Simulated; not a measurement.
# InSe: stress in a strained cell, part 2 of 2

Aim: deform InSe (zz strain of +1 %) and compute stress, forces and field gradients with LAPW, PAW and all-electron datasets made for the crystal.

DFT PBEsol; a database cell (COD). «Crystal datasets» are all-electron PAW datasets made for this crystal.

## Step 5: All-electron PAW on datasets made for the crystal

The input, input.yaml:

```yaml
crystal:
  lattice:
    - [5.8679026766, -2.055, 0.0]
    - [5.8679026766, 2.055, 0.0]
    - [-1.5994156962, 0.0, 4.3668929705]
  atoms:
    - { symbol: In, position: [0.884, 0.884, 0.005] }
    - { symbol: In, position: [0.116, 0.116, 0.995] }
    - { symbol: Se, position: [0.66, 0.66, 0.642] }
    - { symbol: Se, position: [0.34, 0.34, 0.358] }
kpoints:
  mp_grid: { grid: [7, 7, 6] }
scf:
  occupations: { method: fermi_dirac, width: 0.02 }
hamiltonian:
  xc: pbesol
  pseudopotentials: { kind: all_electron, datasets: crystal }
output:
  forces: true
  stress: true
  eigenvalues: true
  efg: { contact_densities: true }
```

On the command line:

```bash
dft run input.yaml --threads 1 --pin off --max-ram 6144MiB --backend cpu --events-out ev --progress --plain --runs-dir out
```

The program printed:

```text
hamiltonian.pseudopotentials.datasets: crystal makes datasets for this crystal and solves the spheres of its atoms anew in each pass: cutoff 240.0 eV, the density's 960.0 eV; for an error of 0.50 meV an atom under PBE, 2.0 meV for the cell; an energy difference from a run of another recipe may be off by several times the error for the cell, under r2SCAN by more, where some 0.1 meV an atom stays at smaller errors; Se in spheres of 1.217 Å, 6 of its electrons in bands, 10 on its site; In in spheres of 1.365 Å, 13 of its electrons in bands, 8 on its site; only band paths and densities of states list, in semicore columns, the levels of the semicore shells that are solved separately: 3d of Se, 4s of In, 4p of In
In: output.efg is read without spin–orbit coupling, which moves field gradients at and beside such atoms by some per cent and up to a factor of two; PAW files take it under magnetization.noncollinear and magnetization.spin_orbit
Engine: dft
Pseudopotentials: kind: all_electron
Pseudopotential: In, paw, valence charge 21, recommended cutoff 240 eV (normal), Koelling and Harmon's equation, gaussian nucleus
Pseudopotential: Se, paw, valence charge 16, recommended cutoff 240 eV (normal), Koelling and Harmon's equation, gaussian nucleus
Functional definition: PBEsol
  exchange = pbesol_x
  correlation = pbesol_c
Crystal: 4 atoms, lattice volume = 105.317 Å³
Basis set: ecut = 240 eV, 881 PW (Γ), exchange–correlation on 64×64×48 points (8 copies of the dense FFT grid, shifted against one another)
Bands: 23, of which v1, the nominal top of the filled ones, is band 19 counted from 1 (18 counted from 0)
Symmetry: 4 space group operations
Space group: C2/m (ITA 12), of the structure as read, at distance tolerance 4.7e-5 Å
k-points: 88 of 294
Non-local potential: In, projectors of the file, l = 0: 1, l = 1: 1, l = 2: 2
Non-local potential: Se, projectors of the file, l = 0: 1, l = 1: 1
PAW form: soft (Blöchl's): semilocal exchange-correlation on the pseudo side does not see the compensation charge
PAW one-centre angular grid: In, 590 points (default); XC on its mesh's 1865 points in the sphere
PAW one-centre angular grid: Se, 110 points (default); XC on its mesh's 1863 points in the sphere
Initial density: superposition of atomic densities (neutral atoms: chi_scale 0, normalization atom)
Initial wavefunctions: pseudopotential atomic-orbital guess
Functional: x = pbesol(κ = 0.804, μ = 0.12345679012345678), c = pbesol(β = 0.046)
iter 1 solved again at ethr=4.41e-3 eV; its pass at ethr=1.00e-1 eV (dr2=1.68e0 eV) is discarded
SCF iter   1: F=—  HF=-452110.958354 eV  |F-HF|=—  |Δ(HF+E_count)|=         —  Δρ=2.83e-2  dr2=1.61e0  ethr=4.41e-3  ⟨swp⟩=3.3  Hψ=10035  notcnv=0
preconditioner: auto → Resta (q_TF=auto, 2.302 Å⁻¹)  ε∞=4.1  [insulator: Δε(μ)=1.154 eV  Ē_g=12.649 eV  σ=0.020 eV  W_gap=1.00  n_scr=28 (ndim 8)  ℏωp=22.3 eV  f_vac=0.000  D(μ)=0.00/eV (n_scr^D=0)  ε∞_Penn≈4.1]
SCF iter   2: F=—  HF=-452110.578732 eV  |F-HF|=—  |Δ(HF+E_count)|=   3.80e-1  Δρ=1.40e-2  dr2=2.71e-1  ethr=4.23e-3  ⟨swp⟩=3.1  Hψ=4457  notcnv=0
iter 3 solved again at ethr=5.00e-5 eV; its pass at ethr=7.14e-4 eV (dr2=1.90e-2 eV) is discarded
SCF iter   3: F=—  HF=-452110.517639 eV  |F-HF|=—  |Δ(HF+E_count)|=   6.11e-2  Δρ=4.46e-3  dr2=1.93e-2  ethr=5.00e-5  ⟨swp⟩=2.5  Hψ=9431  notcnv=0  defer=9
SCF iter   4: F=—  HF=-452110.515666 eV  |F-HF|=—  |Δ(HF+E_count)|=   1.97e-3  Δρ=1.16e-3  dr2=1.13e-3  ethr=5.00e-5  ⟨swp⟩=3.3  Hψ=5072  notcnv=0  defer=14
SCF iter   5: F=—  HF=-452110.519245 eV  |F-HF|=—  |Δ(HF+E_count)|=   3.58e-3  Δρ=3.91e-4  dr2=1.35e-4  ethr=2.98e-6  ⟨swp⟩=3.1  Hψ=5226  notcnv=0  defer=5
SCF iter   6: F=—  HF=-452110.519338 eV  |F-HF|=—  |Δ(HF+E_count)|=   9.27e-5  Δρ=1.77e-4  dr2=3.07e-5  ethr=3.56e-7  ⟨swp⟩=2.2  Hψ=4440  notcnv=0  defer=2
SCF iter   7: F=—  HF=-452110.519352 eV  |F-HF|=—  |Δ(HF+E_count)|=   1.41e-5  Δρ=2.45e-5  dr2=9.88e-7  ethr=8.08e-8  ⟨swp⟩=3.0  Hψ=4256  notcnv=0  defer=2
SCF iter   8: F=—  HF=-452110.519352 eV  |F-HF|=—  |Δ(HF+E_count)|=   7.68e-7  Δρ=8.96e-6  dr2=1.14e-7  ethr=2.60e-9  ⟨swp⟩=3.0  Hψ=5343  notcnv=0  defer=2
SCF iter   9: F=-452110.519353 eV  HF=-452110.519353 eV  |F-HF|=1.58e-8  |Δ(HF+E_count)|=   5.09e-8  Δρ=3.77e-6  dr2=1.54e-8  ethr=2.99e-10  ⟨swp⟩=3.0  Hψ=4281  notcnv=0  defer=1
SCF 1 converged in 9 iterations: F = -452110.519351 eV  dr2 = 1.54e-8
  Residual-converged pass: ⟨swp⟩=3.0  Hψ=4914  notcnv=0  max |occ|·‖R‖ = 6.6e-6 eV (tolerance 6.7e-6 eV)  dr2=1.56e-8  dr2_onsite=1.13e-8  max |Δocc| = 4.4e-16
SCF converged after 9 iterations
Free energy (F): -452110.519351 eV
Harris-Foulkes:  -452110.519351 eV  (|F-HF|=1.58e-8)
Internal energy: -452110.519351 eV  (E = F + TS)
E sigma→0 (E₀):  -452110.519351 eV
Past the cutoff: the bands carry plane waves up to 1.75 times it, of which those up to 1.5 times it add -0.000353 eV an atom, each by itself; the spheres take 0.000549 eV an atom off the energy for waves past 1.75 times it
By the cutoff:   a pressure is off by up to 0.008 GPa (1.2 times the spheres' own share and the shells' term, over an atom's volume, and 0.004 GPa: a bound that held against runs at twice the plane waves)
Past the cutoffs: a stress includes 0.0033 GPa for waves and charges beyond them, in addition to the slope of what the spheres take
In the spheres:  the bands' charges fall short by 1.6e-7 e at most (sound up to 1e-3), those of shells solved beside the bands by 4.9e-8 e (sound up to 5e-4)
Fermi energy:    10.556749 eV
--- Per-component energies (eV) ---
  The terms above E_closure are by the made datasets' own strengths, without shells solved beside the bands.
--- Forces (eV/Å), atoms counted from 1 ---
  atom   1  In    -0.28079835     0.00000000     0.52113313
  atom   2  In     0.28079835     0.00000000    -0.52113313
  atom   3  Se    -0.65415763     0.00000000     0.08653222
  atom   4  Se     0.65415763     0.00000000    -0.08653222
  max |Σ_I F_I| component: 1.39e-17 eV/Å
--- Stress (GPa, compression-positive) ---
        1.369406       0.000000       1.956972
        0.000000      -1.888052       0.000000
        1.956972       0.000000      -1.416968
  P = ⅓ Tr σ = -0.6452 GPa (-6.452 kbar)
  It holds what live shells' own plane waves past their cutoff add
--- PAW observables at the nuclei: V_zz in 10²¹ V/m², potentials from the cell's mean, atoms counted from 1 ---
  atom   1  In V_zz =   -17.958624   η = 0.0730   by run symmetry: allowed
            electrostatic potential = -7935.185702 V   contact ρ = 1131305.031565 e/Å³
  atom   2  In V_zz =   -17.958624   η = 0.0730   by run symmetry: allowed
            electrostatic potential = -7935.185702 V   contact ρ = 1131305.031565 e/Å³
  atom   3  Se V_zz =    +7.757823   η = 0.2408   by run symmetry: allowed
            electrostatic potential = -4709.596363 V   contact ρ = 262471.834512 e/Å³
  atom   4  Se V_zz =    +7.757823   η = 0.2408   by run symmetry: allowed
            electrostatic potential = -4709.596363 V   contact ρ = 262471.834512 e/Å³
--- Band table (eV; the first three rows and the last of 88) ---
  k-point 0: bands = ["-4.5083", "-4.4777", "-4.1704", "-4.1437", "-4.1006", "-4.0974", "-4.0753", "-4.0003", "-3.9879", "-3.8371", "-3.2881", "-1.3263", "5.4144", "6.0396", "6.1394", "7.3440", "7.9043", "8.3397", "9.0337", "12.8604"]
  k-point 1: bands = ["-4.5130", "-4.4787", "-4.1712", "-4.1369", "-4.1009", "-4.1006", "-4.0766", "-3.9937", "-3.9874", "-3.8369", "-3.1607", "-1.4550", "4.8369", "5.7391", "6.3437", "7.8455", "8.0153", "9.0294", "9.0880", "12.5097"]
  k-point 2: bands = ["-4.5194", "-4.4814", "-4.1727", "-4.1269", "-4.1062", "-4.0991", "-4.0798", "-3.9865", "-3.9835", "-3.8356", "-2.8089", "-1.8086", "4.1180", "5.1761", "7.1002", "8.3142", "8.6868", "9.1116", "9.6584", "11.6323"]
  k-point 87: bands = ["-4.5658", "-4.2974", "-4.2862", "-4.2321", "-4.1553", "-4.0740", "-4.0705", "-4.0359", "-3.9155", "-3.8138", "-2.4953", "-1.8273", "3.8451", "4.7713", "7.1511", "7.6109", "8.8322", "8.9186", "9.8549", "11.9761"]
```

Run time: 30 s. Hardware: 1 thread of Arm Neoverse V1, shared host; peak memory 0.79 GiB.

Result: pressure -0.65 GPa; gap on the k mesh 0.90 eV; largest force 0.660 eV/Å; Vzz In1 -17.96 (η = 0.07), Se3 7.76 (η = 0.24) (10²¹ V/m²).

## Step 6: Side by side

Stress (GPa, compression positive):

```tsv
method	xx	yy	zz	yz	xz	xy
LAPW	1.37	-1.89	-1.42	0.00	1.96	0.00
PAW	1.36	-1.90	-1.42	0.00	1.96	0.00
crystal datasets	1.37	-1.89	-1.42	0.00	1.96	0.00
```

Forces (eV/Å):

```tsv
atom	LAPW x	LAPW y	LAPW z	PAW x	PAW y	PAW z	crystal datasets x	crystal datasets y	crystal datasets z
In1	-0.281	0.000	0.521	-0.282	0.000	0.522	-0.281	0.000	0.521
In2	0.281	0.000	-0.521	0.282	0.000	-0.522	0.281	0.000	-0.521
Se3	-0.654	0.000	0.087	-0.654	0.000	0.088	-0.654	0.000	0.087
Se4	0.654	0.000	-0.087	0.654	0.000	-0.088	0.654	0.000	-0.087
```

```
          method  pressure (GPa)  gap on the k mesh (eV)  largest force (eV/Å)  Vzz In1 (10²¹ V/m²)  Vzz Se3 (10²¹ V/m²)  SCF cycles, all passes
            LAPW           -0.64                    0.90                 0.660                    –                    –                       9
             PAW           -0.65                    0.90                 0.660               -18.00                 7.69                       7
crystal datasets           -0.65                    0.90                 0.660               -17.96                 7.76                       9
```

## Step 7: Summary of results

This closing draws on all 2 parts.

| quantity | value |
| --- | --- |
| pressure | LAPW -0.64, PAW -0.65, crystal datasets -0.65 GPa |
| largest shear or deviatoric stress (LAPW) | 2.01 GPa |

In words: The largest part of the stress beyond the pressure is 2.01 GPa in size, in the xx component; the atoms are carried along and not relaxed. No run of the undeformed cell stands beside it, so the pressure holds what the given cell had before the change. PAW: stress within 0.01 GPa of LAPW, forces within 1 meV/Å. Crystal datasets: stress within 0.01 GPa of LAPW, forces within 1 meV/Å.
